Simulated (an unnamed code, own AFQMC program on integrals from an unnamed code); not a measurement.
# SiGeS (triplet): AFQMC on the coupled-cluster ladder at angle Ge1–Si2–S3 = 123.4°, cc-pVDZ

Aim: compute SiGeS (triplet) with auxiliary-field quantum Monte Carlo on the same integrals as coupled cluster, and set the energies side by side.

The runs use the unnamed code, Gaussian basis, and an in-house AFQMC program on its integrals; all values are calculated; cc-pVDZ, frozen cores.

To be run: PBE (unrestricted); r2SCAN (unrestricted); PBE0 (unrestricted); B3LYP (unrestricted); wB97M-V (unrestricted); B2PLYP (unrestricted); CCSD(T) on ROHF; CCSDT(Q) on ROHF; Phaseless AFQMC, CISD trial on ROHF; CCSD(T) on UHF; CCSDT(Q) on UHF; Phaseless AFQMC, CISD trial on UHF.

### Step 1. The system

The geometry derives from a PBE0/def2-TZVP stationary point (not a proven minimum). One angle is set to the value named; bond lengths are kept. No spin-orbit coupling is included. The filled d shell of Ge may be among the frozen orbitals whatever the setting's name suggests.

3 atoms, charge 0, spin multiplicity 3.

Atoms are counted from 1 here; the program's logs count them from 0.

Bond lengths: Ge1–Si2 2.313 Å, Si2–S3 1.935 Å. Angles: Ge1–Si2–S3 123.4°.

Coordinates:

```xyz
3
charge 0, multiplicity 3
Ge    0.2752    0.0000    1.3339
Si   -0.8213    0.0000   -0.7026
S     0.0960    0.0000   -2.4063
```

### Step 2. PBE (unrestricted)

Input file in.yaml:

```yaml
crystal:
  periodic: [false, false, false]
  atoms:
    - {symbol: Ge, position_ang: [0.275178, 0.000000, 1.333859]}
    - {symbol: Si, position_ang: [-0.821341, 0.000000, -0.702597]}
    - {symbol: S, position_ang: [0.096020, 0.000000, -2.406321]}
basis:
  gaussian: {orbitals: cc-pVDZ}
magnetization: {spin_polarized: true, initial_magnetization: 2}
hamiltonian: {xc: {name: PBE}}
output: {orbitals: {seedname: orbitals}}
```

The run is started by

```sh
$ dft run in.yaml --threads 1 --pin off --events-out ev --progress --plain --max-ram 1382MiB
```

Output:

```text
Functional definition: PBE
  name "PBE"
  cite "Perdew, Burke & Ernzerhof, Phys. Rev. Lett. 77, 3865 (1996) doi:10.1103/PhysRevLett.77.3865"
  parent pbe
  parameter kappa = 0.804
  parameter beta = 0.06672455060314922
  exchange = pbe_x(kappa = kappa, mu = beta*pi^2/3)
  correlation = pbe_c(beta = beta)
706 factors; integrals over basis functions are off by at most 9.4e-4 eV
mean field evaluation 1: about -75209.7783 eV, gradient 1.7e1 eV
mean field evaluation 2: about -75138.9204 eV, gradient 7.9e1 eV
mean field evaluation 4: about -75211.3131 eV, gradient 1.1e1 eV
mean field evaluation 8: about -75212.3129 eV, gradient 7.5e-2 eV
mean field evaluation 16: about -75212.3099 eV, gradient 8.7e-5 eV
mean field evaluation 32: about -75211.1719 eV, gradient 3.1e-3 eV
mean field -75212.30992640 eV, -2764.0014090607 hartree, gradient 2.8e-5 eV, S^2 2.005233; 6 other end points of the search recorded, 0 dependent functions left out
reference -75212.30995640 eV, -2764.0014101630 hartree; 32, 30 occupied and 31, 33 virtual orbitals, 706 factors
Total energy: -75212.30995640 eV, -2764.0014101630 hartree
```

Run time: 3.2 s. Hardware: 1 thread of AMD EPYC 9R45 (Zen 5), shared host.

From the report: ⟨S²⟩ of the determinant 2.005 (pure triplet: 2.00).

### Step 3. r2SCAN (unrestricted)

in.yaml, as its differences from that of step 2:

```diff
@@ -9,3 +9,2 @@
 magnetization: {spin_polarized: true, initial_magnetization: 2}
-hamiltonian: {xc: {name: PBE}}
-output: {orbitals: {seedname: orbitals}}
+hamiltonian: {xc: {name: r2SCAN}}
```

Launched as before.

Output, cut to the lines that bear on the results:

```text
Functional definition: r2SCAN
  name "r2SCAN"
  cite "Furness, Kaplan, Ning, Perdew & Sun, J. Phys. Chem. Lett. 11, 8208 (2020) doi:10.1021/acs.jpclett.0c02405"
  cite "Furness, Kaplan, Ning, Perdew & Sun, J. Phys. Chem. Lett. 11, 9248 (2020) doi:10.1021/acs.jpclett.0c03077"
  parent r2scan
[...]
706 factors; integrals over basis functions are off by at most 9.4e-4 eV
[...]
mean field -75227.57007049 eV, -2764.5622090123 hartree, gradient 5.8e-5 eV, S^2 2.016363; 6 other end points of the search recorded, 0 dependent functions left out
reference -75227.57007995 eV, -2764.5622093599 hartree; 32, 30 occupied and 31, 33 virtual orbitals, 706 factors
Total energy: -75227.57007995 eV, -2764.5622093599 hartree
```

Wall time 7.5 s (1 thread of AMD EPYC 9R45 (Zen 5), shared host).

From the report: ⟨S²⟩ of the determinant 2.016 (pure triplet: 2.00).

### Step 4. PBE0 (unrestricted)

in.yaml, as its differences from that of step 3:

```diff
@@ -9,2 +9,3 @@
 magnetization: {spin_polarized: true, initial_magnetization: 2}
-hamiltonian: {xc: {name: r2SCAN}}
+hamiltonian: {xc: {name: PBE0}}
+output: {orbitals: {seedname: orbitals}}
```

The command is unchanged.

Output, cut to the lines that bear on the results:

```text
Functional definition: PBE0
  name "PBE0"
  cite "Adamo & Barone, J. Chem. Phys. 110, 6158 (1999) doi:10.1063/1.478522"
  cite "Perdew, Burke & Ernzerhof, Phys. Rev. Lett. 77, 3865 (1996) doi:10.1103/PhysRevLett.77.3865"
  parent pbe
[...]
706 factors; integrals over basis functions are off by at most 9.4e-4 eV
[...]
mean field -75215.07861134 eV, -2764.1031563554 hartree, gradient 2.1e-5 eV, S^2 2.015691; 3 other end points of the search recorded, 0 dependent functions left out
reference -75215.07863382 eV, -2764.1031571813 hartree; 32, 30 occupied and 31, 33 virtual orbitals, 706 factors
Total energy: -75215.07863382 eV, -2764.1031571813 hartree
```

Wall time 2.5 s (1 thread of AMD EPYC 9R45 (Zen 5), shared host).

From the report: ⟨S²⟩ of the determinant 2.016 (pure triplet: 2.00).

### Step 5. B3LYP (unrestricted)

in.yaml, as its differences from that of step 4:

```diff
@@ -9,3 +9,2 @@
 magnetization: {spin_polarized: true, initial_magnetization: 2}
-hamiltonian: {xc: {name: PBE0}}
-output: {orbitals: {seedname: orbitals}}
+hamiltonian: {xc: {name: B3LYP}}
```

The command is unchanged.

Output, cut to the lines that bear on the results:

```text
Functional definition: B3LYP
  name "B3LYP"
  cite "Stephens, Devlin, Chabalowski & Frisch, J. Phys. Chem. 98, 11623 (1994) doi:10.1021/j100096a001"
  cite "Becke, Phys. Rev. A 38, 3098 (1988) doi:10.1103/PhysRevA.38.3098"
  cite "Lee, Yang & Parr, Phys. Rev. B 37, 785 (1988) doi:10.1103/PhysRevB.37.785"
  cite "Vosko, Wilk & Nusair, Can. J. Phys. 58, 1200 (1980) doi:10.1139/p80-159"
[...]
706 factors; integrals over basis functions are off by at most 9.4e-4 eV
[...]
mean field -75231.39076611 eV, -2764.7026169865 hartree, gradient 1.5e-5 eV, S^2 2.011326; 3 other end points of the search recorded, 0 dependent functions left out
reference -75231.39097504 eV, -2764.7026246644 hartree; 32, 30 occupied and 31, 33 virtual orbitals, 706 factors
Total energy: -75231.39097504 eV, -2764.7026246644 hartree
```

Wall time 2.4 s (1 thread of AMD EPYC 9R45 (Zen 5), shared host).

From the report: ⟨S²⟩ of the determinant 2.011 (pure triplet: 2.00).

### Step 6. wB97M-V (unrestricted)

in.yaml, as its differences from that of step 5:

```diff
@@ -9,2 +9,3 @@
 magnetization: {spin_polarized: true, initial_magnetization: 2}
-hamiltonian: {xc: {name: B3LYP}}
+hamiltonian: {xc: {name: wB97M-V}}
+output: {orbitals: {seedname: orbitals}}
```

Launched as before.

Output, cut to the lines that bear on the results:

```text
Functional definition: wB97M-V
  name "wB97M-V"
  cite "Mardirossian & Head-Gordon, J. Chem. Phys. 144, 214110 (2016) doi:10.1063/1.4952647"
  cite "Becke, J. Chem. Phys. 107, 8554 (1997) doi:10.1063/1.475007"
  cite "Vydrov & Van Voorhis, J. Chem. Phys. 133, 244103 (2010) doi:10.1063/1.3521275"
  # Of w^i u^j: cxij and so on, Table III.
[...]
  gx(w, u) = 1 - cx + cx01*u + cx10*w
  gss(w, u) = css00 + css04*u^4 + css10*w + css20*w^2 + css43*w^4*u^3
  gos(w, u) = cos00 + cos10*w + (cos20 + cos21*u)*w^2 + (cos60 + cos61*u)*w^6
[...]
      + integral(e_c_pw_mod_opposite_spin*gos(b97_w_opposite, b97_u_opposite)) + vv10(b, c)
706 factors; integrals over basis functions are off by at most 9.4e-4 eV
194 factors; integrals over basis functions are off by at most 5.8e-6 eV
[...]
mean field -75225.09846403 eV, -2764.4713791499 hartree, gradient 2.8e-5 eV, S^2 2.020474; 3 other end points of the search recorded, 0 dependent functions left out
reference -75225.09849565 eV, -2764.4713803119 hartree; 32, 30 occupied and 31, 33 virtual orbitals, 706 factors
Total energy: -75225.09849565 eV, -2764.4713803119 hartree
```

Wall time 11 s (1 thread of AMD EPYC 9R45 (Zen 5), shared host); peak memory 0.33 GiB.

From the report: ⟨S²⟩ of the determinant 2.020 (pure triplet: 2.00).

### Step 7. B2PLYP (unrestricted)

in.yaml, as its differences from that of step 6:

```diff
@@ -9,3 +9,3 @@
 magnetization: {spin_polarized: true, initial_magnetization: 2}
-hamiltonian: {xc: {name: wB97M-V}}
-output: {orbitals: {seedname: orbitals}}
+hamiltonian: {xc: {name: B2PLYP}}
+correlation: {electrons: outside_noble_gas}
```

Launched as before.

Output, cut to the lines that bear on the results:

```text
Functional definition: B2PLYP
  name "B2PLYP"
  cite "Grimme, J. Chem. Phys. 124, 034108 (2006) doi:10.1063/1.2148954"
  cite "Becke, Phys. Rev. A 38, 3098 (1988) doi:10.1103/PhysRevA.38.3098"
  cite "Lee, Yang & Parr, Phys. Rev. B 37, 785 (1988) doi:10.1103/PhysRevB.37.785"
[...]
706 factors; integrals over basis functions are off by at most 9.4e-4 eV
[...]
mean field -75208.18023942 eV, -2763.8496458632 hartree, gradient 7.0e-6 eV, S^2 2.041315; 4 other end points of the search recorded, 0 dependent functions left out
24 core orbitals not correlated: weight in the atoms' cores, before any rotation towards them, 1.000 or more for the frozen orbitals, at most 0.000 for the correlated occupied ones
reference -75208.18037168 eV, -2763.8496507238 hartree; 8, 6 occupied and 31, 33 virtual orbitals, 706 factors
second order -9.37908704 eV of doubles, -0.00000000 eV of singles
Total energy: -75210.71272519 eV, -2763.9427129985 hartree
```

It took 3.8 s on 1 thread of AMD EPYC 9R45 (Zen 5), shared host.

From the report: ⟨S²⟩ of the determinant 2.041 (pure triplet: 2.00).

### Step 8. CCSD(T) on ROHF

in.yaml, as its differences from that of step 7:

```diff
@@ -8,4 +8,3 @@
   gaussian: {orbitals: cc-pVDZ}
-magnetization: {spin_polarized: true, initial_magnetization: 2}
-hamiltonian: {xc: {name: B2PLYP}}
-correlation: {electrons: outside_noble_gas}
+magnetization: {spin_polarized: false, initial_magnetization: 2}
+correlation: {method: ccsd_t, electrons: outside_noble_gas, hamiltonian_folder: ham}
```

Same command.

Output, cut to the lines that bear on the results:

```text
Functional definition: HF
  name "HF"
  cite "Fock, Z. Phys. 61, 126 (1930) doi:10.1007/BF01340294"
  parent pbe
[...]
706 factors; integrals over basis functions are off by at most 9.4e-4 eV
[...]
mean field -75151.45357097 eV, -2761.7649792484 hartree, gradient 1.5e-6 eV, S^2 2.000000; 22 other end points of the search recorded, 0 dependent functions left out
[...]
determinant -75151.45357097 eV, -2761.7649792484 hartree, with singles and doubles -75159.67087145 eV, -2762.0669594712 hartree
determinant -75150.67498573 eV, -2761.7363667685 hartree, with singles and doubles -75158.69863933 eV, -2762.0312305997 hartree
determinant -75150.30626970 eV, -2761.7228167045 hartree, with singles and doubles -75158.70764675 eV, -2762.0315616164 hartree
determinant -75148.99844661 eV, -2761.6747550924 hartree, with singles and doubles -75156.92241686 eV, -2761.9659556280 hartree
[...]
determinant -75148.17026294 eV, -2761.6443199038 hartree, with singles and doubles -75156.52124997 eV, -2761.9512130168 hartree
determinant -75148.15581819 eV, -2761.6437890691 hartree, with singles and doubles -75156.76724694 eV, -2761.9602532384 hartree
determinant -75147.98982964 eV, -2761.6376891023 hartree, with singles and doubles -75156.53204780 eV, -2761.9516098297 hartree
24 core orbitals not correlated: weight in the atoms' cores, before any rotation towards them, 1.000 or more for the frozen orbitals, at most 0.000 for the correlated occupied ones
reference -75151.45357097 eV, -2761.7649792484 hartree; 8, 6 occupied and 31, 33 virtual orbitals, 706 factors
second order -7.31407798 eV of doubles, -0.06534069 eV of singles
cycle   1  -8.21807213 eV  change   -7.7e-4 eV  update   3.4e-3
[...]
cycle  11  -8.22061281 eV  change    2.1e-6 eV  update   1.0e-5
perturbative correction -0.44483836 eV, -0.0163475083 hartree
Total energy: -75160.11902215 eV, -2762.0834287054 hartree
```

Wall time 17 s (1 thread of AMD EPYC 9R45 (Zen 5), shared host).

From the report: correlation -8.6655 eV; T1 0.036; largest double amplitude 0.06.

This run also writes the integrals to the folder ham.

### Step 9. CCSDT(Q) on ROHF

in.yaml, as its differences from that of step 8:

```diff
@@ -9,2 +9,2 @@
 magnetization: {spin_polarized: false, initial_magnetization: 2}
-correlation: {method: ccsd_t, electrons: outside_noble_gas, hamiltonian_folder: ham}
+correlation: {method: ccsdt_q, electrons: outside_noble_gas}
```

Launched as before.

Output, cut to the lines that bear on the results:

```text
Functional definition: HF
  name "HF"
  cite "Fock, Z. Phys. 61, 126 (1930) doi:10.1007/BF01340294"
  parent pbe
[...]
1237 factors; integrals over basis functions are off by at most 1.3e-7 eV
[...]
mean field -75151.45369717 eV, -2761.7649838861 hartree, gradient 1.7e-6 eV, S^2 2.000000; 22 other end points of the search recorded, 0 dependent functions left out
[...]
determinant -75151.45369717 eV, -2761.7649838861 hartree, with singles and doubles -75159.67099708 eV, -2762.0669640880 hartree
determinant -75150.67509492 eV, -2761.7363707811 hartree, with singles and doubles -75158.69875690 eV, -2762.0312349204 hartree
determinant -75150.30638013 eV, -2761.7228207627 hartree, with singles and doubles -75158.70776188 eV, -2762.0315658471 hartree
determinant -75148.99855165 eV, -2761.6747589523 hartree, with singles and doubles -75156.92253877 eV, -2761.9659601079 hartree
[...]
determinant -75148.17037217 eV, -2761.6443239177 hartree, with singles and doubles -75156.52137934 eV, -2761.9512177709 hartree
determinant -75148.15594160 eV, -2761.6437936044 hartree, with singles and doubles -75156.76737170 eV, -2761.9602578235 hartree
determinant -75147.98994097 eV, -2761.6376931937 hartree, with singles and doubles -75156.53217626 eV, -2761.9516145504 hartree
24 core orbitals not correlated: weight in the atoms' cores, before any rotation towards them, 1.000 or more for the frozen orbitals, at most 0.000 for the correlated occupied ones
reference -75151.45369717 eV, -2761.7649838861 hartree; 8, 6 occupied and 31, 33 virtual orbitals, 1237 factors
second order -7.31408099 eV of doubles, -0.06534018 eV of singles
cycle   1  -7.81062137 eV  change   -4.3e-1 eV  update   1.4e-1
[...]
cycle  25  -8.71774243 eV  change   -7.7e-7 eV  update   1.7e-6
perturbative correction -0.03950892 eV, -0.0014519261 hartree
Total energy: -75160.21094852 eV, -2762.0868069374 hartree
```

It took 50 s on 1 thread of AMD EPYC 9R45 (Zen 5), shared host; peak memory 0.77 GiB.

From the report: correlation -8.7573 eV; T1 0.040; largest double amplitude 0.09.

### Step 10. Phaseless AFQMC, CISD trial on ROHF

It reads the integrals that the CCSD(T) run on this determinant wrote.

The run is started by

```sh
$ afqmc ham --method phaseless --trial cisd --walkers 60 --populations 1 --least-time 40 --time-step 0.005 --steps-per-block 50 --equilibration-blocks 28 --max-blocks 300 --target-error 0.00045 --factor-cut 1e-05 --start spin_pure --seed 9911 --release-times 0.24,0.51,0.99,1.62,2.4 --release-step 0.03 --release-every 4 --taylor-order 6
```

Output:

```text
orbitals 39  electrons 8 6  factors 303 of 706
reference energy -2761.76497925 Eh
CCSD correlation -0.30210170 Eh in 18 cycles, weight of the determinant in the CISD state 0.7947
energy of the start -2762.067076 Eh
 block  time / (1/Eh)  mean weight  energy / Eh
     1     0.250  0.9995  -2762.059476
     2     0.500  0.9997  -2762.059559
     3     0.750  1.0014  -2762.062159
     4     1.000  0.9992  -2762.066852
     5     1.250  1.0025  -2762.069693
     6     1.500  1.0017  -2762.071752
     7     1.750  0.9996  -2762.076355
     8     2.000  1.0010  -2762.078178
     9     2.250  1.0023  -2762.078581
    10     2.500  1.0011  -2762.076042
    17     4.250  0.9997  -2762.088936
    25     6.250  1.0010  -2762.081369
    33     8.250  0.9987  -2762.094890
    41    10.250  0.9990  -2762.093586
    49    12.250  1.0000  -2762.105779
    57    14.250  0.9986  -2762.084724
    65    16.250  1.0019  -2762.090456
    73    18.250  1.0001  -2762.082371
    81    20.250  1.0032  -2762.083479
    89    22.250  1.0001  -2762.078912
    97    24.250  0.9992  -2762.087186
   105    26.250  0.9994  -2762.078375
   113    28.250  1.0034  -2762.097125
   121    30.250  1.0001  -2762.083559
   129    32.250  0.9997  -2762.074091
   137    34.250  1.0005  -2762.085516
   145    36.250  1.0025  -2762.088373
   153    38.250  1.0012  -2762.084116
   161    40.250  0.9991  -2762.095159
   169    42.250  0.9996  -2762.077086
   177    44.250  1.0002  -2762.081614
   185    46.250  0.9988  -2762.083607
   193    48.250  0.9994  -2762.088994
   201    50.250  1.0001  -2762.077438
   209    52.250  0.9997  -2762.090877
   217    54.250  0.9990  -2762.087944
   225    56.250  0.9994  -2762.076704
   233    58.250  1.0005  -2762.088591
   241    60.250  0.9989  -2762.078991
   249    62.250  0.9994  -2762.081145
   257    64.250  1.0000  -2762.087758
   265    66.250  1.0017  -2762.091661
   273    68.250  0.9992  -2762.085477
   281    70.250  0.9994  -2762.078759
   289    72.250  0.9978  -2762.086119
   297    74.250  0.9993  -2762.067742
   305    76.250  1.0021  -2762.082737
   313    78.250  0.9986  -2762.093132
   321    80.250  1.0013  -2762.083700
blocks merged  error / Eh  count
     1  0.000527  300
     2  0.000684  150
     4  0.000880  75
     8  0.001082  37
    16  0.001106  18
    32  0.001109  9
released: time / (1/Eh)  energy / Eh  error  mean overlap
  0.24  -2762.083855  0.001105  1.0155
  0.51  -2762.084771  0.000795  1.0024
  0.99  -2762.084631  0.000835  1.0063
  1.62  -2762.085768  0.000962  0.9992
  2.40  -2762.088003  0.001322  0.9754
energy -2762.085158 +/- 0.001106 Eh
```

Energy -75160.1661 ± 0.0301 eV. Caveats: constraint bias not in the error; error above the target.

### Step 11. CCSD(T) on UHF

in.yaml, as its differences from that of step 9:

```diff
@@ -8,3 +8,3 @@
   gaussian: {orbitals: cc-pVDZ}
-magnetization: {spin_polarized: false, initial_magnetization: 2}
-correlation: {method: ccsdt_q, electrons: outside_noble_gas}
+magnetization: {spin_polarized: true, initial_magnetization: 2}
+correlation: {method: ccsd_t, electrons: outside_noble_gas, hamiltonian_folder: ham}
```

The run is started by

```sh
$ dft run in.yaml --threads 1 --pin off --events-out ev --progress --plain --max-ram 1382MiB
```

Output, cut to the lines that bear on the results:

```text
Functional definition: HF
  name "HF"
  cite "Fock, Z. Phys. 61, 126 (1930) doi:10.1007/BF01340294"
  parent pbe
[...]
706 factors; integrals over basis functions are off by at most 9.4e-4 eV
[...]
mean field -75151.70980887 eV, -2761.7743958175 hartree, gradient 4.8e-6 eV, S^2 2.179465; 17 other end points of the search recorded, 0 dependent functions left out
determinant -75151.70980887 eV, -2761.7743958175 hartree, with singles and doubles -75159.64973615 eV, -2762.0661827632 hartree
determinant -75150.88197174 eV, -2761.7439733640 hartree, with singles and doubles -75158.69740914 eV, -2762.0311853912 hartree
determinant -75150.70998552 eV, -2761.7376529872 hartree, with singles and doubles -75158.71034488 eV, -2762.0316607706 hartree
determinant -75149.39317572 eV, -2761.6892611195 hartree, with singles and doubles -75156.51480653 eV, -2761.9509762245 hartree
determinant -75149.29749135 eV, -2761.6857447837 hartree, with singles and doubles -75156.93308786 eV, -2761.9663477798 hartree
determinant -75149.15134739 eV, -2761.6803740921 hartree, with singles and doubles -75156.83073197 eV, -2761.9625862702 hartree
determinant -75149.14542450 eV, -2761.6801564302 hartree, with singles and doubles -75156.70240997 eV, -2761.9578705237 hartree
determinant -75148.56882657 eV, -2761.6589668470 hartree, with singles and doubles -75156.12023400 eV, -2761.9364759517 hartree
24 core orbitals not correlated: weight in the atoms' cores, before any rotation towards them, 1.000 or more for the frozen orbitals, at most 0.000 for the correlated occupied ones
reference -75151.70980887 eV, -2761.7743958175 hartree; 8, 6 occupied and 31, 33 virtual orbitals, 706 factors
second order -6.89623414 eV of doubles, -0.00000000 eV of singles
cycle   1  -7.94336752 eV  change   -3.4e-3 eV  update   8.3e-3
[...]
cycle  11  -7.96300683 eV  change   -7.3e-6 eV  update   1.6e-5
perturbative correction -0.42918329 eV, -0.0157721951 hartree
Total energy: -75160.10199899 eV, -2762.0828031159 hartree
```

It took 14 s on 1 thread of AMD EPYC 9R45 (Zen 5), shared host.

From the report: ⟨S²⟩ of the determinant 2.179 (pure triplet: 2.00); correlation -8.3922 eV; T1 0.055; largest double amplitude 0.06.

This run also writes the integrals to the folder ham.

(Continued in part 2 of 2.)
